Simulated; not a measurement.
# C₃H₉FGeS₃: single points with varied inputs, part 2 of 2

Gaussian basis; the settings change from run to run. Earlier steps stand in the parts before.

## (9) B97M-V/cc-pVTZ-DK

This run has charge -1, multiplicity 2, a grid of angular degree 11.

Contents of in.yaml:

```yaml
crystal:
  periodic: [false, false, false]
  atoms:
    - {symbol: C, position_ang: [-0.620519, -2.838189, -1.714428]}
    - {symbol: S, position_ang: [-0.658007, -1.198473, -2.497602]}
    - {symbol: Ge, position_ang: [-0.443889, 0.023406, -0.696884]}
    - {symbol: F, position_ang: [-1.592673, -0.554686, 0.494377]}
    - {symbol: S, position_ang: [1.505371, -0.290719, 0.294071]}
    - {symbol: C, position_ang: [1.041877, -0.096239, 2.040156]}
    - {symbol: S, position_ang: [-0.913415, 2.098987, -1.230419]}
    - {symbol: C, position_ang: [0.010684, 2.993585, 0.049131]}
    - {symbol: H, position_ang: [-1.473281, -2.969444, -1.051042]}
    - {symbol: H, position_ang: [-0.678902, -3.561808, -2.527107]}
    - {symbol: H, position_ang: [0.310274, -2.986030, -1.168151]}
    - {symbol: H, position_ang: [0.155564, -0.681915, 2.271866]}
    - {symbol: H, position_ang: [0.875331, 0.950104, 2.292111]}
    - {symbol: H, position_ang: [1.886771, -0.471126, 2.617486]}
    - {symbol: H, position_ang: [-0.498411, 2.938888, 1.010491]}
    - {symbol: H, position_ang: [0.046682, 4.033288, -0.275296]}
    - {symbol: H, position_ang: [1.027444, 2.609971, 0.131442]}
basis:
  gaussian: {orbitals: cc-pVTZ-DK, final_grid: {core_spheres: 5, valence_spheres: 4, degree: 11}}
total_charge: -1
magnetization: {spin_polarized: true, initial_magnetization: 1}
hamiltonian: {xc: {name: B97M-V}}
output: {forces: true}
```

Command:

```bash
$ dft run in.yaml --threads 5 --pin off --events-out ev --progress --plain --max-ram 66560MiB --backend cuda --devices 0, --max-vram 37GiB
```

What it wrote (excerpt; [...] marks lines left out):

```text
Functional definition: B97M-V
  name "B97M-V"
  cite "Mardirossian & Head-Gordon, J. Chem. Phys. 142, 074111 (2015) doi:10.1063/1.4907719"
  cite "Becke, J. Chem. Phys. 107, 8554 (1997) doi:10.1063/1.475007"
  cite "Vydrov & Van Voorhis, J. Chem. Phys. 133, 244103 (2010) doi:10.1063/1.3521275"
  # Of w^i u^j: cxij and so on, Table III.
[...]
  gx(w, u) = cx00 + cx01*u + cx02*u^2 + (cx10 + cx11*u)*w
  gss(w, u) = css00 + css02*u^2 + css10*w + (css32*w^3 + css42*w^4)*u^2
  gos(w, u) = cos00 + cos01*u + cos03*u^3 + cos10*w + cos32*w^3*u^2
[...]
      + integral(e_c_pw_mod_opposite_spin*gos(b97_w_opposite, b97_u_opposite)) + vv10(b, c)
2364 factors; their error is unknown
[...]
mean field -95668.42862101 eV, -3515.7499054320 hartree, gradient 2.8e-5 eV, S^2 0.751858; 3 other end points of the search recorded, 0 dependent functions left out
[...]
Atom 7 at     0.010684     2.993585     0.049131 Å, force     0.513386    -0.287636     0.265521 eV/Å
Atom 8 at    -1.473281    -2.969444    -1.051042 Å, force     0.010741    -0.035180     0.020914 eV/Å
Atom 9 at    -0.678902    -3.561808    -2.527107 Å, force    -0.025891     0.177135     0.105470 eV/Å
Atom 10 at     0.310274    -2.986030    -1.168151 Å, force    -0.293552    -0.007563     0.220075 eV/Å
Atom 11 at     0.155564    -0.681915     2.271866 Å, force    -0.071491    -0.149463    -0.017228 eV/Å
Atom 12 at     0.875331     0.950104     2.292111 Å, force    -0.195517    -0.113198     0.217227 eV/Å
Atom 13 at     1.886771    -0.471126     2.617486 Å, force    -0.153428     0.303747     0.009371 eV/Å
Atom 14 at    -0.498411     2.938888     1.010491 Å, force    -0.072318     0.042824    -0.086961 eV/Å
Atom 15 at     0.046682     4.033288    -0.275296 Å, force    -0.054538    -0.091344    -0.028002 eV/Å
Atom 16 at     1.027444     2.609971     0.131442 Å, force    -0.166289     0.152059     0.171633 eV/Å
Dipole moment:     0.090134    -0.139115     0.190610 e Å
```

Wall time 17 s (1 × H100 (card shared with other runs) with 5 threads of AMD EPYC 7R13, shared host); peak host memory 0.97 GiB.

Largest force 2.546 eV/Å, ⟨S²⟩ 0.752.

## (10) SVWN5/STO-3G

This run has charge +1, multiplicity 2, finite nuclei.

Changes to in.yaml since step 9:

```diff
@@ -21,6 +21,5 @@
 basis:
-  gaussian: {orbitals: cc-pVTZ-DK, final_grid: {core_spheres: 5, valence_spheres: 4, degree: 11}}
-total_charge: -1
+  gaussian: {orbitals: STO-3G, nuclear_model: gaussian}
+total_charge: 1
 magnetization: {spin_polarized: true, initial_magnetization: 1}
-hamiltonian: {xc: {name: B97M-V}}
-output: {forces: true}
+hamiltonian: {xc: {name: SVWN5}}
```

Command:

```bash
$ dft run in.yaml --threads 5 --pin off --events-out ev --progress --plain --max-ram 66560MiB --backend cpu
```

What it wrote (excerpt; [...] marks lines left out):

```text
Functional definition: SVWN5
  name "SVWN5"
  cite "Dirac, Proc. Camb. Phil. Soc. 26, 376 (1930) doi:10.1017/S0305004100016108"
  cite "Slater, Phys. Rev. 81, 385 (1951) doi:10.1103/PhysRev.81.385"
  cite "Vosko, Wilk & Nusair, Can. J. Phys. 58, 1200 (1980) doi:10.1139/p80-159"
[...]
891 factors; integrals over basis functions are off by at most 3.4e-5 eV
[...]
mean field -93652.65234724 eV, -3441.6714937132 hartree, gradient 1.4e-5 eV, S^2 0.750824; 16 other end points of the search recorded, 0 dependent functions left out
reference -93652.65237760 eV, -3441.6714948291 hartree; 58, 57 occupied and 16, 17 virtual orbitals, 891 factors
Total energy: -93652.65237760 eV, -3441.6714948291 hartree
```

Run time: 10 s. Hardware: 5 threads of AMD EPYC 7R13, shared host.

⟨S²⟩ 0.751.

## (11) The runs in one table

| level | charge | multiplicity | geometry | functions | energy (eV) | time |
| --- | --- | --- | --- | --- | --- | --- |
| PBEsol/6-31G* | 0 | 1 | relaxed | 170 | -94849.437 | 9.5 s |
| rPW86-PBE/def2-TZVPD | -1 | 2 | relaxed | 424 | -95057.509 | 15 s |
| B97/def2-SVPD | 0 | 1 | relaxed | 274 | -94972.467 | 9.5 s |
| revPBE0/6-31G* | 0 | 1 | relaxed, point charge | 170 | -94982.890 | 16 s |
| RPA/cc-pVDZ | 0 | 1 | scaled, point charge | 182 | -94901.978 | 7 s |
| SVWN5/def2-TZVP | -1 | 2 | shaken | 337 | -94760.815 | 13 s |
| wB97M-V/6-31G | 0 | 1 | relaxed | 122 | -95535.260 | 13 s |
| B97M-V/cc-pVTZ-DK | -1 | 2 | relaxed | 391 | -95668.429 | 17 s |
| SVWN5/STO-3G | 1 | 2 | relaxed | 74 | -93652.652 | 10 s |

## (12) Outcome

What follows sums up all 2 parts.

```
                                         quantity                    value
                                             runs                        9
                                         quickest         RPA/cc-pVDZ, 7 s
                                          slowest  B97M-V/cc-pVTZ-DK, 17 s
spread of total energies, same state and geometry                 685.8 eV
```

**Reading.** B97M-V/cc-pVTZ-DK took 2 times as long as RPA/cc-pVDZ. The jobs differ in tasks and options as well as level. Total energies at one charge and spin differ by 686 eV between levels, so only differences within one level mean anything. Some of these runs are scalar-relativistic and others not, which shifts the totals of all-electron atoms past neon by several eV an atom and more; core potentials, where a basis has them, take the core out of the total altogether. At the PBE0-D4/def2-TZVP geometry and in the same state, the sound runs without point charges leave forces up to 0.79 eV/Å (B97/def2-SVPD).
